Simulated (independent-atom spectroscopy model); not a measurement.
**GdIr3: spectra and optical constants from atomic data**

Aim: from the formula and density of GdIr3, work out its attenuation of X-rays, its X-ray refractive index, its fluorescence spectrum and its electron mean free paths.

The numbers are computed with independent-atom spectroscopy model (version 2): independent atoms, textbook formulas over atomic cross sections; no chemical shifts or fine structure; level and line energies, yields and scattering factors come from tables.

## Step 1: The sample

```
formula          : GdIr3
density          : 18.257 g/cm³ (from a DFT-relaxed cell)
molar mass       : 733.90 g/mol
atoms per volume : 59.9 per nm³
```

| element | atoms (%) | mass (%) |
| --- | --- | --- |
| Gd | 25.0 | 21.4 |
| Ir | 75.0 | 78.6 |

## Step 2: Attenuation of hard X-rays

Model: mass attenuation by the mixture rule over the Elam, Ravel and Sieber tables (photoabsorption, coherent and incoherent scattering); narrow-beam half-value layer.

Given to the script:

```json
{
  "elements": ["Gd", "Ir"],
  "counts": [1, 3],
  "density": 18.257,
  "photon_energy": [5, 8.048, 17.48, 22.4, 40, 100, 122.0, 140.5, 356, 383.0]
}
```

Units: density in g/cm³, photon_energy in keV.

## Step 3: δ and β against photon energy

Model: refractive index n = 1 - delta + i beta from Henke atomic scattering factors, independent atoms (rough under about 100 eV); 1/e length of the intensity, critical angle sqrt(2 delta) where beta is under 0.3 delta.

Given to the script:

```json
{
  "elements": ["Gd", "Ir"],
  "counts": [1, 3],
  "density": 18.257,
  "photon_energy": [91.84, 392.4, 524.9, 859.0, 2000.0, 3060.0, 4510.8, 12398.4, 17479.3, 22162.9]
}
```

Units: density in g/cm³, photon_energy in eV.

## Step 4: Fluorescence lines

Model: primary fluorescence of a thick sample under monochromatic X-rays (Sherman equation, cascade cross sections of xraylib); no secondary enhancement or detector response; lines over 1 keV and 0.3 percent, close pairs merged; depth is the 1/e depth of the way in and out.

Given to the script:

```json
{
  "elements": ["Gd", "Ir"],
  "counts": [1, 3],
  "density": 18.257,
  "photon_energy": 15.0,
  "incidence_angle": 30,
  "take_off_angle": 60
}
```

Units: density in g/cm³, photon_energy in keV, incidence_angle in degrees, take_off_angle in degrees.

## Step 5: How far electrons travel

Model: electron mean free paths: inelastic by TPP-2M with the stated gap parameter, elastic and transport from Dirac partial-wave cross sections of free atoms, attenuation length as the inelastic path times 1 - 0.738 albedo.

Given to the script:

```json
{
  "elements": ["Gd", "Ir"],
  "counts": [1, 3],
  "density": 18.257,
  "electron_energy": [300.0, 700.0, 1400.0, 2000.0, 3000.0, 4660.0, 5000.0, 7710.0],
  "valence_electrons": 36,
  "tpp_gap_parameter": 0.0
}
```

Units: density in g/cm³, electron_energy in eV, tpp_gap_parameter in eV.

What does the calculation give? Wanted: strongest fluorescence line; depth of that line; free-electron plasmon energy.

**Answer**, as computed:

```
                               quantity                 value
half-value layer at 5.000 and 383.0 keV  6.74e-04 and 1.81 mm
                       δ, β at 22163 eV    6.17e-06, 4.01e-07
                 1/e length at 22163 eV               11.1 μm
                   critical angle there                0.201°
            strongest fluorescence line   Ir Lα1+2, 9.167 keV
                     depth of that line               1.13 μm
              inelastic path at 1400 eV               1.71 nm
               attenuation length there               1.28 nm
           free-electron plasmon energy               27.3 eV
```

In words: Photoabsorption leads over the whole range asked. From 91.84 to 22163 eV the 1/e length grows by a factor of 380. The strongest feature of the fluorescence is Ir Lα1+2 at 9.167 keV. With 75 % of the atoms, Ir carries 94 % of the listed signal. At 1400 eV, 95 % of a signal at normal exit comes from the top 3.8 nm (three attenuation lengths). Above that the inelastic path grows about as energy to the power 0.79. Independent atoms give no chemical shifts, near-edge structure or detector effects.
